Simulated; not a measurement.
**Pb: response to strain**

Pb is deformed so: zz strain of +3 %. What stress and forces result, by LAPW, PAW and all-electron datasets made for the crystal?

Program: an electronic-structure code. Level of theory: DFT LDA, scalar-relativistic. These are calculated values, not measurements.

## (1) Starting point

Symmetry: Fd-3m, No. 227, cubic system. Conventional cell: a = 6.878 Å, b = 6.878 Å, c = 6.878 Å, α = 90.00°, β = 90.00°, γ = 90.00°. Pb (site symmetry -43m) has 4 Pb at 2.98 Å as nearest neighbours.

As a file:

```xyz
2
Lattice="0.0000 3.4390 3.4390 3.4390 0.0000 3.4390 3.4390 3.4390 0.0000" Properties=species:S:1:pos:R:3 pbc="T T T"
Pb    0.0000    0.0000    0.0000
Pb    1.7195    1.7195    1.7195
```

Atoms are numbered in the order of the input: Pb1, Pb2.

## (2) The deformed structure

Space group Fd-3m before, I4_1/amd after.

## (3) Full-potential LAPW

File input.yaml:

```yaml
crystal:
  lattice:
    - [0.0, 3.4390000555, 3.5421700572]
    - [3.4390000555, 0.0, 3.5421700572]
    - [3.4390000555, 3.4390000555, 0.0]
  atoms:
    - { symbol: Pb, position: [0.0, 0.0, 0.0] }
    - { symbol: Pb, position: [0.25, 0.25, 0.25] }
kpoints:
  mp_grid: { grid: [8, 8, 8] }
  band_path:
    path:
      - [0.0, 0.0, 0.0]
      - [0.0, 0.5, 0.5]
      - [0.25, 0.75, 0.5]
      - [0.0, 0.5, 0.0]
      - [0.0, 0.0, 0.0]
      - [0.5, 0.5, 0.0]
      - [0.3678244886, 0.6321755114, 0.0]
      - [-0.3678244886, 0.3678244886, 0.0]
      - [0.0, 0.0, 0.0]
    npoints: 5
scf:
  occupations: { method: fermi_dirac, width: 0.05 }
hamiltonian:
  xc: lda
  pseudopotentials: { kind: all_electron, lapw: { basis_error: 0.00025 } }
output:
  forces: true
  stress: true
  eigenvalues: true
```

The run is started by

```
dft run input.yaml --threads 1 --pin off --max-ram 3072MiB --backend cpu --events-out ev --progress --plain --runs-dir out
```

What it wrote, shortened:

```text
LAPW: plane waves up to 8.269 Å⁻¹, error target 2.5e-4 eV per atom; small_component_spin mean_spin; Pb in spheres of 1.504 Å, 36 of its electrons in bands, Dirac shells []
[...]
Pseudopotentials: kind: all_electron
Pseudopotential: Pb, LAPW, valence charge 36, Koelling and Harmon's equation, gaussian nucleus
Functional definition: SPW92
[...]
Crystal: 2 atoms, lattice volume = 83.785 Å³
Basis set: ecut = 260.52395349811997 eV, 805 PW (Γ), exchange–correlation at level 2
Bands: 44, of which v1, the nominal top of the filled ones, is band 36 counted from 1 (35 counted from 0)
Symmetry: 16 space group operations
Space group: I41/amd (ITA 141), of the structure as read, at distance tolerance 4.4e-5 Å
k-points: 59 of 512
[...]
SCF iter   1: F=—  HF=-1135524.937564 eV  |F-HF|=—  |Δ(HF+E_count)|=         —  Δρ=1.07e-2  dr2=1.37e-1  ethr=1.90e-4  ⟨swp⟩=2.9  Hψ=15976  notcnv=0
[...]
the basis was enlarged: its passes take 215.7 KiB over the memory plan, 1 of 1 planned eigensolver slots
[...]
SCF iter   7: F=-1135524.882073 eV  HF=-1135524.882073 eV  |F-HF|=0.00e0  |Δ(HF+E_count)|=   1.84e-8  Δρ=1.05e-6  dr2=9.21e-10  ethr=5.54e-11  ⟨swp⟩=3.0  Hψ=7476  notcnv=0
[...]
NSCF: frozen V_eff on 41 k-points
SCF converged after 7 iterations
Free energy (F): -1135524.882073 eV
[...]
E sigma→0 (E₀):  -1135524.880273 eV
Entropy (-TS):   -0.003601 eV (-1.800 meV/atom)
Fermi energy:    9.803076 eV
[...]
--- Forces (eV/Å), atoms counted from 1 ---
  atom   1  Pb     0.00000000     0.00000000     0.00000000
  atom   2  Pb     0.00000000     0.00000000     0.00000000
[...]
--- Stress (GPa, compression-positive) ---
       -1.456582       0.000000       0.000000
        0.000000      -1.456582      -0.000000
        0.000000      -0.000000      -1.826199
  P = ⅓ Tr σ = -1.5798 GPa (-15.798 kbar)
--- Band table (eV; the first three rows and the last of 59) ---
[...]
```

Wall time 52 s (1 thread of Arm Neoverse V1, shared host); peak memory 0.49 GiB.

Read from it: pressure -1.58 GPa; no gap.

## (4) Frozen-core PAW

File input.yaml:

```yaml
crystal:
  lattice:
    - [0.0, 3.4390000555, 3.5421700572]
    - [3.4390000555, 0.0, 3.5421700572]
    - [3.4390000555, 3.4390000555, 0.0]
  atoms:
    - { symbol: Pb, position: [0.0, 0.0, 0.0] }
    - { symbol: Pb, position: [0.25, 0.25, 0.25] }
kpoints:
  mp_grid: { grid: [8, 8, 8] }
scf:
  occupations: { method: fermi_dirac, width: 0.05 }
hamiltonian:
  xc: lda
  pseudopotentials: { kind: paw }
output:
  forces: true
  stress: true
  eigenvalues: true
  efg: { contact_densities: true }
```

The run is started by

```
dft run input.yaml --threads 1 --pin off --max-ram 3072MiB --backend cpu --events-out ev --progress --plain --runs-dir out
```

What it wrote, shortened:

```text
Pb: output.efg is read without spin–orbit coupling, which moves field gradients at and beside such atoms by some per cent and up to a factor of two; PAW files take it under magnetization.noncollinear and magnetization.spin_orbit
[...]
Pseudopotentials: kind: paw
Pseudopotential: Pb, paw, valence charge 14, recommended cutoff 420 eV (normal)
[... 1 set-up line as earlier in the session ...]
[...]
Crystal: 2 atoms, lattice volume = 83.785 Å³
Basis set: ecut = 420 eV, 1655 PW (Γ)
Bands: 18, of which v1, the nominal top of the filled ones, is band 14 counted from 1 (13 counted from 0)
[... 2 set-up lines as earlier in the session ...]
k-points: 59 of 512
[...]
SCF iter   1: F=—  HF=-23204.069391 eV  |F-HF|=—  |Δ(HF+E_count)|=         —  Δρ=3.88e-3  dr2=9.39e-3  ethr=1.77e-3  ⟨swp⟩=6.1  Hψ=5586  notcnv=0
[...]
  atom   1  Pb    -0.00000000     0.00000000     0.00000000
  atom   2  Pb     0.00000000     0.00000000     0.00000000
[...]
--- Stress (GPa, compression-positive) ---
       -1.461630       0.000000       0.000000
        0.000000      -1.461630       0.000000
        0.000000       0.000000      -1.831375
  P = ⅓ Tr σ = -1.5849 GPa (-15.849 kbar)
--- PAW observables at the nuclei: V_zz in 10²¹ V/m², potentials from the cell's mean, atoms counted from 1 ---
  atom   1  Pb V_zz =    -2.680675   η = 0.0000   by run symmetry: allowed
            electrostatic potential = -17476.415968 V   contact ρ = 16468878.414124 e/Å³
  atom   2  Pb V_zz =    -2.680675   η = 0.0000   by run symmetry: allowed
            electrostatic potential = -17476.415968 V   contact ρ = 16468878.414124 e/Å³
--- Band table (eV; the first three rows and the last of 59) ---
  k-point 0: bands = ["-10.6916", "-10.6916", "-10.6760", "-10.6153", "-10.6082", "-10.2256", "-10.2042", "-10.2042", "-10.1968", "-10.1843", "-4.6404", "2.1785", "6.6335", "6.8201", "6.8201", "8.7065", "8.7065", "8.8330"]
[...]
```

It took 7.2 s on 1 thread of Arm Neoverse V1, shared host; peak memory 0.4 GiB.

Result: pressure -1.58 GPa; no gap; Vzz Pb1 -2.68 (η = 0.00) (10²¹ V/m²).

## (5) Datasets made for this crystal

Edit input.yaml of step 4 so:

```diff
@@ -14,3 +14,3 @@
   xc: lda
-  pseudopotentials: { kind: paw }
+  pseudopotentials: { kind: all_electron, datasets: crystal }
 output:
```

The run is started by

```
dft run input.yaml --threads 1 --pin off --max-ram 3072MiB --backend cpu --events-out ev --progress --plain --runs-dir out
```

What it wrote, shortened:

```text
[...]
band count auto-derived: 19 (N_el = 28.0; filled up to band 14; 18 by the electrons, moments and atoms)
Pb: output.efg is read without spin–orbit coupling, which moves field gradients at and beside such atoms by some per cent and up to a factor of two; PAW files take it under magnetization.noncollinear and magnetization.spin_orbit
[...]
[... 1 set-up line as earlier in the session ...]
Pseudopotential: Pb, paw, valence charge 14, recommended cutoff 240 eV (normal), Koelling and Harmon's equation, gaussian nucleus
[... 1 set-up line as earlier in the session ...]
[...]
Crystal: 2 atoms, lattice volume = 83.785 Å³
Basis set: ecut = 240 eV, 717 PW (Γ)
Bands: 19, of which v1, the nominal top of the filled ones, is band 14 counted from 1 (13 counted from 0)
[... 2 set-up lines as earlier in the session ...]
k-points: 59 of 512
[...]
  atom   1  Pb    -0.00000000    -0.00000000     0.00000000
  atom   2  Pb     0.00000000    -0.00000000     0.00000000
[...]
--- Stress (GPa, compression-positive) ---
       -1.456736       0.000000       0.000000
        0.000000      -1.456736       0.000000
        0.000000       0.000000      -1.826343
  P = ⅓ Tr σ = -1.5799 GPa (-15.799 kbar)
--- PAW observables at the nuclei: V_zz in 10²¹ V/m², potentials from the cell's mean, atoms counted from 1 ---
  atom   1  Pb V_zz =    -2.688937   η = 0.0000   by run symmetry: allowed
            electrostatic potential = -17469.679578 V   contact ρ = 16457101.097880 e/Å³
  atom   2  Pb V_zz =    -2.688937   η = -0.0000   by run symmetry: allowed
            electrostatic potential = -17469.679578 V   contact ρ = 16457101.097880 e/Å³
--- Band table (eV; the first three rows and the last of 59) ---
  k-point 0: bands = ["-7.2848", "-7.2848", "-7.2688", "-7.2083", "-7.2006", "-6.8180", "-6.7971", "-6.7971", "-6.7890", "-6.7771", "-1.2344", "5.5890", "10.0393", "10.2260", "10.2260", "12.1127", "12.1127"]
[...]
```

Run time: 9.9 s. Hardware: 1 thread of Arm Neoverse V1, shared host; peak memory 0.41 GiB.

Result: pressure -1.58 GPa; no gap; Vzz Pb1 -2.69 (η = 0.00) (10²¹ V/m²).

## (6) Side by side

Stress (GPa, compression positive):

| method | xx | yy | zz | yz | xz | xy |
| --- | --- | --- | --- | --- | --- | --- |
| LAPW | -1.46 | -1.46 | -1.83 | 0.00 | 0.00 | 0.00 |
| PAW | -1.46 | -1.46 | -1.83 | 0.00 | 0.00 | 0.00 |
| crystal datasets | -1.46 | -1.46 | -1.83 | 0.00 | 0.00 | 0.00 |

| method | pressure (GPa) | Vzz Pb1 (10²¹ V/m²) | SCF cycles, all passes |
| --- | --- | --- | --- |
| LAPW | -1.58 | – | 7 |
| PAW | -1.58 | -2.68 | 6 |
| crystal datasets | -1.58 | -2.69 | 9 |

## (7) Results

| quantity | value |
| --- | --- |
| pressure | LAPW -1.58, PAW -1.58, crystal datasets -1.58 GPa |
| largest shear or deviatoric stress (LAPW) | 0.25 GPa |

**Reading.** The largest part of the stress beyond the pressure is 0.25 GPa in size, in the zz component; the atoms are carried along and not relaxed. No run of the undeformed cell stands beside it, so the pressure holds what the given cell had before the change. PAW: stress within 0.01 GPa of LAPW. Crystal datasets: stress within 0.01 GPa of LAPW. Spin-orbit coupling is left out, though the cell holds Pb; in elements this heavy it can shift bands and gaps by tenths of an eV.
